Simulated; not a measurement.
# GeH2 (singlet): one geometry, many settings at scale of all distances = 1.774

Aim: run GeH2 (singlet) at one geometry under a spread of methods and options, and see what each costs and gives.

Program: an electronic-structure code, Gaussian basis. Level of theory: the settings change from run to run. These are calculated values, not measurements.

17 further runs of the same task are left out: 3 for a mislabelled method, 11 that didn't finish, 3 set aside as unsound or not needed.

**1. The geometry**

The geometry derives from a PBE0/def2-TZVP stationary point (not a proven minimum). All distances are scaled together. No spin-orbit coupling is included. The filled d shell of Ge may be among the frozen orbitals whatever the setting's name suggests; the logs give the count.

3 atoms, charge 0, spin multiplicity 1.

Atoms are counted from 1 here; the program's logs count them from 0.

No contacts short enough for the rule that draws bonds.

**2. CISDT/cc-pVDZ**

File in.yaml:

```yaml
crystal:
  periodic: [false, false, false]
  atoms:
    - {symbol: Ge, position_ang: [0.000000, -0.053691, 0.000000]}
    - {symbol: H, position_ang: [0.000000, 1.934696, -2.010809]}
    - {symbol: H, position_ang: [0.000000, 1.934688, 2.010817]}
basis:
  gaussian: {orbitals: cc-pVDZ}
correlation: {active_space: {ras: {orbitals: [3, 0, 20], electrons: 6, max_holes: 3, max_particles: 3}, fixed_orbitals: true}}
accuracy: high
scf: {lower_state_search: off}
output: {forces: true}
```

Command:

```sh
> dft run in.yaml --threads 1 --pin off --events-out ev --progress --plain --max-ram 2393MiB
```

Output:

```text
Functional definition: HF
  name "HF"
  cite "Fock, Z. Phys. 61, 126 (1930) doi:10.1007/BF01340294"
  parent pbe
  exchange = exact_x
  correlation = 0
these checks for a lower state are left out or cut short: starts, cluster_reference, orbital_swaps, neighbouring_geometries, increment
665 factors; integrals over basis functions are off by at most 4.4e-9 eV
mean field evaluation 1: about -56493.8968 eV, gradient 1.7e1 eV
mean field evaluation 2: about -56493.9050 eV, gradient 1.7e1 eV
mean field evaluation 4: about -56496.5438 eV, gradient 1.3e0 eV
mean field evaluation 8: about -56496.5594 eV, gradient 1.6e-3 eV
mean field -56496.55935549 eV, -2076.2102615708 hartree, gradient 9.5e-8 eV, S^2 0.000000; 0 other end points of the search recorded, 0 dependent functions left out
reference -56496.55935549 eV, -2076.2102615708 hartree; 17, 17 occupied and 20, 20 virtual orbitals, 665 factors
state -56500.78583536 eV, -2076.3655818412 hartree
the calculation of the forces begins
Total energy: -56500.78583536 eV, -2076.3655818412 hartree
Atom 0 at     0.000000    -0.053691     0.000000 Å, force    -0.000000     2.426307     0.000005 eV/Å
Atom 1 at     0.000000     1.934696    -2.010809 Å, force    -0.000000    -1.213156     1.208399 eV/Å
Atom 2 at     0.000000     1.934688     2.010817 Å, force     0.000000    -1.213151    -1.208404 eV/Å
Dipole moment:    -0.000000    -0.583030    -0.000001 e Å
Checks for a lower state left out: starts, cluster_reference, orbital_swaps, neighbouring_geometries, increment
```

Run time: 2.3 s. Hardware: 1 thread of Intel Xeon Platinum 8259CL at 2.50GHz, shared host.

From the report: 19,901 determinants.

**3. CCSD on UHF/STO-3G**

File in.yaml:

```yaml
crystal:
  periodic: [false, false, false]
  atoms:
    - {symbol: Ge, position_ang: [0.000000, -0.053691, 0.000000]}
    - {symbol: H, position_ang: [0.000000, 1.934696, -2.010809]}
    - {symbol: H, position_ang: [0.000000, 1.934688, 2.010817]}
basis:
  gaussian: {orbitals: STO-3G}
magnetization: {spin_polarized: true, initial_magnetization: 0}
correlation: {method: ccsd, electrons: all}
scf: {omitted_lower_state_checks: [cluster_reference]}
```

Launched as before.

Output:

```text
Functional definition: HF
  name "HF"
  cite "Fock, Z. Phys. 61, 126 (1930) doi:10.1007/BF01340294"
  parent pbe
  exchange = exact_x
  correlation = 0
these checks for a lower state are left out or cut short: cluster_reference
191 factors; integrals over basis functions are off by at most 1.6e-5 eV
mean field evaluation 1: about -55840.1604 eV, gradient 1.5e1 eV
mean field evaluation 2: about -55840.1676 eV, gradient 1.5e1 eV
mean field evaluation 4: about -55847.8785 eV, gradient 2.7e0 eV
mean field evaluation 8: about -55847.9813 eV, gradient 1.7e-2 eV
mean field evaluation 16: about -55847.9735 eV, gradient 4.7e-1 eV
mean field evaluation 32: about -55852.9766 eV, gradient 1.8e-1 eV
mean field evaluation 64: about -55853.4163 eV, gradient 3.6e-5 eV
mean field evaluation 96: about -55853.5808 eV, gradient 1.8e-1 eV
mean field evaluation 128: about -55853.2469 eV, gradient 3.0e0 eV
mean field evaluation 160: about -55846.4303 eV, gradient 6.0e-1 eV
mean field evaluation 192: about -55853.5947 eV, gradient 1.3e-3 eV
mean field -55853.58207694 eV, -2052.5812824100 hartree, gradient 8.8e-7 eV, S^2 1.848600; 21 other end points of the search recorded, 0 dependent functions left out
reference -55853.58207694 eV, -2052.5812824100 hartree; 17, 17 occupied and 3, 3 virtual orbitals, 191 factors
second order -0.23625720 eV of doubles, -0.00000000 eV of singles
cycle   1  -0.33523151 eV  change   -9.9e-2 eV  update   3.9e-2
cycle   2  -0.42113716 eV  change   -8.6e-2 eV  update   2.2e-2
cycle   3  -0.42941865 eV  change   -8.3e-3 eV  update   1.4e-2
cycle   4  -0.48194623 eV  change   -5.3e-2 eV  update   1.4e-2
cycle   5  -0.55838524 eV  change   -7.6e-2 eV  update   1.2e-2
cycle   6  -0.60781596 eV  change   -4.9e-2 eV  update   9.7e-3
cycle   7  -0.63996783 eV  change   -3.2e-2 eV  update   8.6e-3
cycle   8  -0.66624226 eV  change   -2.6e-2 eV  update   7.3e-3
cycle   9  -0.72423462 eV  change   -5.8e-2 eV  update   6.6e-3
cycle  10  -0.76205022 eV  change   -3.8e-2 eV  update   4.2e-3
cycle  11  -0.77843100 eV  change   -1.6e-2 eV  update   1.9e-3
cycle  12  -0.78091120 eV  change   -2.5e-3 eV  update   9.2e-4
cycle  13  -0.78207420 eV  change   -1.2e-3 eV  update   4.2e-4
cycle  14  -0.78300399 eV  change   -9.3e-4 eV  update   2.3e-4
cycle  15  -0.78246894 eV  change    5.4e-4 eV  update   1.3e-4
cycle  16  -0.78268624 eV  change   -2.2e-4 eV  update   7.8e-5
cycle  17  -0.78250633 eV  change    1.8e-4 eV  update   4.6e-5
cycle  18  -0.78254991 eV  change   -4.4e-5 eV  update   2.6e-5
cycle  19  -0.78250813 eV  change    4.2e-5 eV  update   1.9e-5
WARN: the results are in doubt because among natural orbitals full CI differs from the method by -0.098 eV
Total energy: -55854.36458507 eV, -2052.6100390532 hartree
In doubt: among natural orbitals full CI differs from the method by -0.098 eV
Checks for a lower state left out: cluster_reference
```

It took 2.1 s on 1 thread of Intel Xeon Platinum 8259CL at 2.50GHz, shared host.

From the report: ⟨S²⟩ of the determinant 1.849 (pure singlet: 0.00); correlation -0.7825 eV; T1 0.035; largest double amplitude 0.36. The determinant is far from a pure spin state, so its energy mixes those of several spin states (harmless only where they are near-degenerate, as at dissociation). The program marks this result as in doubt; its last lines say why.

**4. CCSDT(Q) on UHF/6-31G***

File in.yaml:

```yaml
crystal:
  periodic: [false, false, false]
  atoms:
    - {symbol: Ge, position_ang: [0.000000, -0.053691, 0.000000]}
    - {symbol: H, position_ang: [0.000000, 1.934696, -2.010809]}
    - {symbol: H, position_ang: [0.000000, 1.934688, 2.010817]}
basis:
  gaussian: {orbitals: "6-31G*", fitting: {mean_field: def2-universal-jkfit}}
magnetization: {spin_polarized: true, initial_magnetization: 0}
correlation: {method: ccsdt_q, electrons: outside_noble_gas}
scf: {lower_state_search: off}
```

The command is unchanged.

Output:

```text
Functional definition: HF
  name "HF"
  cite "Fock, Z. Phys. 61, 126 (1930) doi:10.1007/BF01340294"
  parent pbe
  exchange = exact_x
  correlation = 0
these checks for a lower state are left out or cut short: stability, starts, cluster_reference, orbital_swaps, neighbouring_geometries, increment
302 factors; integrals over basis functions are off by at most 1.8e-1 eV
mean field evaluation 1: about -56487.0734 eV, gradient 1.1e1 eV
mean field evaluation 2: about -56488.7163 eV, gradient 9.5e0 eV
mean field evaluation 4: about -56489.5124 eV, gradient 4.6e-1 eV
mean field evaluation 8: about -56489.5158 eV, gradient 1.0e-2 eV
mean field -56489.51584688 eV, -2075.9514174038 hartree, gradient 5.9e-6 eV, S^2 0.000000; 0 other end points of the search recorded, 0 dependent functions left out
14 core orbitals not correlated: weight in the atoms' cores, before any rotation towards them, 1.000 or more for the frozen orbitals, at most 0.000 for the correlated occupied ones
reference -56489.51584688 eV, -2075.9514174038 hartree; 3, 3 occupied and 22, 22 virtual orbitals, 302 factors
second order -2.73255598 eV of doubles, -0.00000000 eV of singles
cycle   1  -3.52035336 eV  change   -7.9e-1 eV  update   1.8e-1
cycle   2  -4.27659132 eV  change   -7.6e-1 eV  update   1.1e-1
cycle   3  -4.85598932 eV  change   -5.8e-1 eV  update   7.0e-2
cycle   4  -4.77193108 eV  change    8.4e-2 eV  update   1.8e-2
cycle   5  -4.84942045 eV  change   -7.7e-2 eV  update   1.4e-2
cycle   6  -4.86339717 eV  change   -1.4e-2 eV  update   7.9e-3
cycle   7  -4.85148152 eV  change    1.2e-2 eV  update   5.5e-3
cycle   8  -4.87076512 eV  change   -1.9e-2 eV  update   2.4e-3
cycle   9  -4.87251190 eV  change   -1.7e-3 eV  update   8.0e-4
cycle  10  -4.87102686 eV  change    1.5e-3 eV  update   3.5e-4
cycle  11  -4.87139788 eV  change   -3.7e-4 eV  update   1.5e-4
cycle  12  -4.87126558 eV  change    1.3e-4 eV  update   6.8e-5
cycle  13  -4.87127780 eV  change   -1.2e-5 eV  update   3.7e-5
cycle  14  -4.87127214 eV  change    5.7e-6 eV  update   2.2e-5
cycle  15  -4.87128925 eV  change   -1.7e-5 eV  update   1.3e-5
cycle  16  -4.87128720 eV  change    2.1e-6 eV  update   5.3e-6
cycle  17  -4.87128497 eV  change    2.2e-6 eV  update   2.6e-6
cycle  18  -4.87128638 eV  change   -1.4e-6 eV  update   8.4e-7
cycle  19  -4.87128691 eV  change   -5.3e-7 eV  update   3.2e-7
cycle  20  -4.87128748 eV  change   -5.7e-7 eV  update   1.8e-7
cycle  21  -4.87128721 eV  change    2.7e-7 eV  update   1.2e-7
perturbative correction 0.02435567 eV, 0.0008950544 hartree
Total energy: -56494.36277842 eV, -2076.1295388524 hartree
Checks for a lower state left out: stability, starts, cluster_reference, orbital_swaps, neighbouring_geometries, increment
```

Run time: 3.4 s. Hardware: 1 thread of Intel Xeon Platinum 8259CL at 2.50GHz, shared host.

From the report: ⟨S²⟩ of the determinant 0.000 (pure singlet: 0.00); correlation -4.8469 eV; T1 0.066; largest double amplitude 0.30.

**5. CCSD(T)/cc-pVTZ-DK**

File in.yaml:

```yaml
crystal:
  periodic: [false, false, false]
  atoms:
    - {symbol: Ge, position_ang: [0.000000, -0.053691, 0.000000]}
    - {symbol: H, position_ang: [0.000000, 1.934696, -2.010809]}
    - {symbol: H, position_ang: [0.000000, 1.934688, 2.010817]}
basis:
  gaussian: {orbitals: cc-pVTZ-DK}
magnetization: {spin_polarized: false}
hamiltonian: {xc: {name: PBE}}
correlation: {method: ccsd_t, electrons: outside_noble_gas, diis_vectors: 12}
output: {forces: true}
```

Same command.

Output:

```text
Functional definition: PBE
  name "PBE"
  cite "Perdew, Burke & Ernzerhof, Phys. Rev. Lett. 77, 3865 (1996) doi:10.1103/PhysRevLett.77.3865"
  parent pbe
  parameter kappa = 0.804
  parameter beta = 0.06672455060314922
  exchange = pbe_x(kappa = kappa, mu = beta*pi^2/3)
  correlation = pbe_c(beta = beta)
423 factors; integrals over basis functions are off by at most 1.3e-3 eV
mean field evaluation 1: about -57123.6924 eV, gradient 3.4e1 eV
mean field evaluation 2: about -57123.6853 eV, gradient 3.4e1 eV
mean field evaluation 4: about -57122.4269 eV, gradient 3.1e1 eV
mean field evaluation 8: about -57129.9457 eV, gradient 4.1e0 eV
mean field evaluation 16: about -57130.0454 eV, gradient 3.3e-3 eV
mean field evaluation 32: about -57125.6901 eV, gradient 1.8e-6 eV
mean field evaluation 64: about -57129.8066 eV, gradient 5.8e0 eV
mean field evaluation 96: about -57125.6882 eV, gradient 5.4e-1 eV
mean field -57130.04541303 eV, -2099.4904447932 hartree, gradient 2.0e-6 eV, S^2 0.000000; 7 other end points of the search recorded, 0 dependent functions left out; unrestricted orbitals would lower it
unrestricted determinant -57091.52195803 eV, -2098.0747339342 hartree, S^2 1.6914
14 core orbitals not correlated: weight in the atoms' cores, before any rotation towards them, 1.000 or more for the frozen orbitals, at most 0.000 for the correlated occupied ones
reference -57088.30397223 eV, -2097.9564751371 hartree; 3, 3 occupied and 54, 54 virtual orbitals, 423 factors
second order -3.95977864 eV of doubles, -0.43564478 eV of singles
cycle   1  -4.62020369 eV  change   -2.6e-1 eV  update   1.7e-1
cycle   2  -5.02395299 eV  change   -4.0e-1 eV  update   8.3e-2
cycle   3  -5.36422547 eV  change   -3.4e-1 eV  update   5.7e-2
cycle   4  -5.33973567 eV  change    2.4e-2 eV  update   1.2e-2
cycle   5  -5.35690893 eV  change   -1.7e-2 eV  update   7.7e-3
cycle   6  -5.35838321 eV  change   -1.5e-3 eV  update   3.6e-3
cycle   7  -5.35843466 eV  change   -5.1e-5 eV  update   2.0e-3
cycle   8  -5.36150354 eV  change   -3.1e-3 eV  update   9.3e-4
cycle   9  -5.36195763 eV  change   -4.5e-4 eV  update   2.5e-4
cycle  10  -5.36186376 eV  change    9.4e-5 eV  update   8.6e-5
cycle  11  -5.36185712 eV  change    6.6e-6 eV  update   3.0e-5
cycle  12  -5.36187108 eV  change   -1.4e-5 eV  update   1.1e-5
cycle  13  -5.36187322 eV  change   -2.1e-6 eV  update   3.1e-6
cycle  14  -5.36187211 eV  change    1.1e-6 eV  update   1.1e-6
perturbative correction -0.35512960 eV, -0.0130507722 hartree
the calculation of the forces begins
mean field evaluation 128: about -57088.3040 eV, gradient 2.4e1 eV
Total energy: -57094.02097394 eV, -2098.1665710750 hartree
Relativity: scalar
Atom 0 at     0.000000    -0.053691     0.000000 Å, force    -0.000000     1.776344     0.000003 eV/Å
Atom 1 at     0.000000     1.934696    -2.010809 Å, force     0.000000    -0.888174     0.895553 eV/Å
Atom 2 at     0.000000     1.934688     2.010817 Å, force     0.000000    -0.888170    -0.895556 eV/Å
Dipole moment:    -0.000000    -0.449712    -0.000001 e Å
```

Wall time 7 s (1 thread of Intel Xeon Platinum 8259CL at 2.50GHz, shared host).

From the report: correlation -5.7170 eV; T1 0.026; largest double amplitude 0.22. The orbitals are Kohn-Sham ones, so correlation energy and T1 don't compare with those on Hartree-Fock orbitals.

**6. CCSD(T)/6-31G***

File in.yaml:

```yaml
crystal:
  periodic: [false, false, false]
  atoms:
    - {symbol: Ge, position_ang: [0.000000, -0.053691, 0.000000]}
    - {symbol: H, position_ang: [0.000000, 1.934696, -2.010809]}
    - {symbol: H, position_ang: [0.000000, 1.934688, 2.010817]}
basis:
  gaussian: {orbitals: "6-31G*"}
magnetization: {spin_polarized: true, initial_magnetization: 0}
hamiltonian: {xc: {name: B3LYP}}
correlation: {method: ccsd_t, electrons: valence}
```

Launched as before.

Output:

```text
Functional definition: B3LYP
  name "B3LYP"
  cite "Stephens, Devlin, Chabalowski & Frisch, J. Phys. Chem. 98, 11623 (1994) doi:10.1021/j100096a001"
  cite "Becke, Phys. Rev. A 38, 3098 (1988) doi:10.1103/PhysRevA.38.3098"
  cite "Lee, Yang & Parr, Phys. Rev. B 37, 785 (1988) doi:10.1103/PhysRevB.37.785"
  cite "Vosko, Wilk & Nusair, Can. J. Phys. 58, 1200 (1980) doi:10.1139/p80-159"
  parameter a0 = 0.2
  parameter ax = 0.72
  parameter ac = 0.81
  exchange = (1 - a0 - ax)*slater_x + ax*b88_x + a0*exact_x
  correlation = (1 - ac)*vwn_rpa_c + ac*lyp_c
376 factors; integrals over basis functions are off by at most 3.1e-4 eV
mean field evaluation 1: about -56533.5611 eV, gradient 1.8e1 eV
mean field evaluation 2: about -56533.5607 eV, gradient 1.8e1 eV
mean field evaluation 4: about -56537.5926 eV, gradient 4.6e0 eV
mean field evaluation 8: about -56537.8595 eV, gradient 1.4e-1 eV
mean field evaluation 16: about -56537.8598 eV, gradient 3.7e-6 eV
mean field evaluation 32: about -56538.0359 eV, gradient 5.3e-3 eV
mean field evaluation 64: about -56538.1399 eV, gradient 5.8e-5 eV
mean field evaluation 96: about -56533.8039 eV, gradient 7.9e0 eV
mean field evaluation 128: about -56538.1389 eV, gradient 1.2e-1 eV
mean field evaluation 160: about -56533.1580 eV, gradient 6.6e0 eV
mean field -56538.13985005 eV, -2077.7383165617 hartree, gradient 3.5e-6 eV, S^2 0.912291; 15 other end points of the search recorded, 0 dependent functions left out
9 core orbitals not correlated: weight in the atoms' cores, before any rotation towards them, 1.000 or more for the frozen orbitals, at most 0.000 for the correlated occupied ones
reference -56490.81401047 eV, -2075.9991240358 hartree; 8, 8 occupied and 22, 22 virtual orbitals, 376 factors
second order -6.62705607 eV of doubles, -0.56342440 eV of singles
cycle   1  -6.79292214 eV  change    4.1e-1 eV  update   9.2e-2
cycle   2  -7.19818444 eV  change   -4.1e-1 eV  update   4.4e-2
cycle   3  -7.24320363 eV  change   -4.5e-2 eV  update   2.7e-2
cycle   4  -7.25791559 eV  change   -1.5e-2 eV  update   2.1e-2
cycle   5  -7.31943226 eV  change   -6.2e-2 eV  update   1.9e-2
cycle   6  -7.38878672 eV  change   -6.9e-2 eV  update   1.4e-2
cycle   7  -7.38939518 eV  change   -6.1e-4 eV  update   5.8e-3
cycle   8  -7.40384579 eV  change   -1.4e-2 eV  update   2.0e-3
cycle   9  -7.40531007 eV  change   -1.5e-3 eV  update   9.4e-4
cycle  10  -7.40497032 eV  change    3.4e-4 eV  update   4.6e-4
cycle  11  -7.40570231 eV  change   -7.3e-4 eV  update   3.2e-4
cycle  12  -7.40532301 eV  change    3.8e-4 eV  update   2.1e-4
cycle  13  -7.40565195 eV  change   -3.3e-4 eV  update   1.2e-4
cycle  14  -7.40564065 eV  change    1.1e-5 eV  update   5.6e-5
cycle  15  -7.40561755 eV  change    2.3e-5 eV  update   1.5e-5
cycle  16  -7.40561917 eV  change   -1.6e-6 eV  update   6.2e-6
perturbative correction -0.25945303 eV, -0.0095347229 hartree
Total energy: -56498.47908267 eV, -2076.2808102436 hartree
```

Run time: 9.5 s. Hardware: 1 thread of Intel Xeon Platinum 8259CL at 2.50GHz, shared host.

From the report: ⟨S²⟩ of the determinant 0.912 (pure singlet: 0.00); correlation -7.6651 eV; T1 0.023; largest double amplitude 0.20. The determinant is far from a pure spin state, so its energy mixes those of several spin states (harmless only where they are near-degenerate, as at dissociation). The orbitals are Kohn-Sham ones, so correlation energy and T1 don't compare with those on Hartree-Fock orbitals.

**7. HF/6-31G***

in.yaml: that of step 6 with these lines changed.

```diff
@@ -9,3 +9,3 @@
 magnetization: {spin_polarized: true, initial_magnetization: 0}
-hamiltonian: {xc: {name: B3LYP}}
-correlation: {method: ccsd_t, electrons: valence}
+hamiltonian: {xc: hf}
+output: {forces: true, orbitals: {seedname: orbitals}}
```

Same command.

Output:

```text
Functional definition: HF
  name "HF"
  cite "Fock, Z. Phys. 61, 126 (1930) doi:10.1007/BF01340294"
  parent pbe
  exchange = exact_x
  correlation = 0
376 factors; integrals over basis functions are off by at most 3.1e-4 eV
mean field evaluation 1: about -56487.0756 eV, gradient 1.1e1 eV
mean field evaluation 2: about -56487.0750 eV, gradient 1.1e1 eV
mean field evaluation 4: about -56489.4978 eV, gradient 1.5e0 eV
mean field evaluation 8: about -56489.5163 eV, gradient 1.2e-2 eV
mean field evaluation 16: about -56489.5163 eV, gradient 2.9e-5 eV
mean field evaluation 32: about -56492.0475 eV, gradient 5.9e-6 eV
mean field evaluation 64: about -56491.8872 eV, gradient 1.7e-1 eV
mean field evaluation 96: about -56492.0208 eV, gradient 9.2e-1 eV
mean field evaluation 128: about -56486.9255 eV, gradient 5.4e0 eV
mean field evaluation 160: about -56492.0037 eV, gradient 1.6e0 eV
mean field evaluation 192: about -56489.5163 eV, gradient 7.1e-5 eV
mean field -56492.04746512 eV, -2076.0444526582 hartree, gradient 1.5e-7 eV, S^2 1.697034; 7 other end points of the search recorded, 0 dependent functions left out
the calculation of the forces begins
reference -56492.04746512 eV, -2076.0444526582 hartree; 17, 17 occupied and 22, 22 virtual orbitals, 376 factors
Total energy: -56492.04746512 eV, -2076.0444526582 hartree
Atom 0 at     0.000000    -0.053691     0.000000 Å, force     0.000000     0.496307     0.000001 eV/Å
Atom 1 at     0.000000     1.934696    -2.010809 Å, force    -0.000000    -0.248154     0.252171 eV/Å
Atom 2 at     0.000000     1.934688     2.010817 Å, force     0.000000    -0.248153    -0.252172 eV/Å
Dipole moment:    -0.000000    -0.122142    -0.000000 e Å
```

Wall time 2.5 s (1 thread of Intel Xeon Platinum 8259CL at 2.50GHz, shared host).

From the report: ⟨S²⟩ of the determinant 1.697 (pure singlet: 0.00). The determinant is far from a pure spin state, so its energy mixes those of several spin states (harmless only where they are near-degenerate, as at dissociation).

(Part 1 of 2 ends here.)
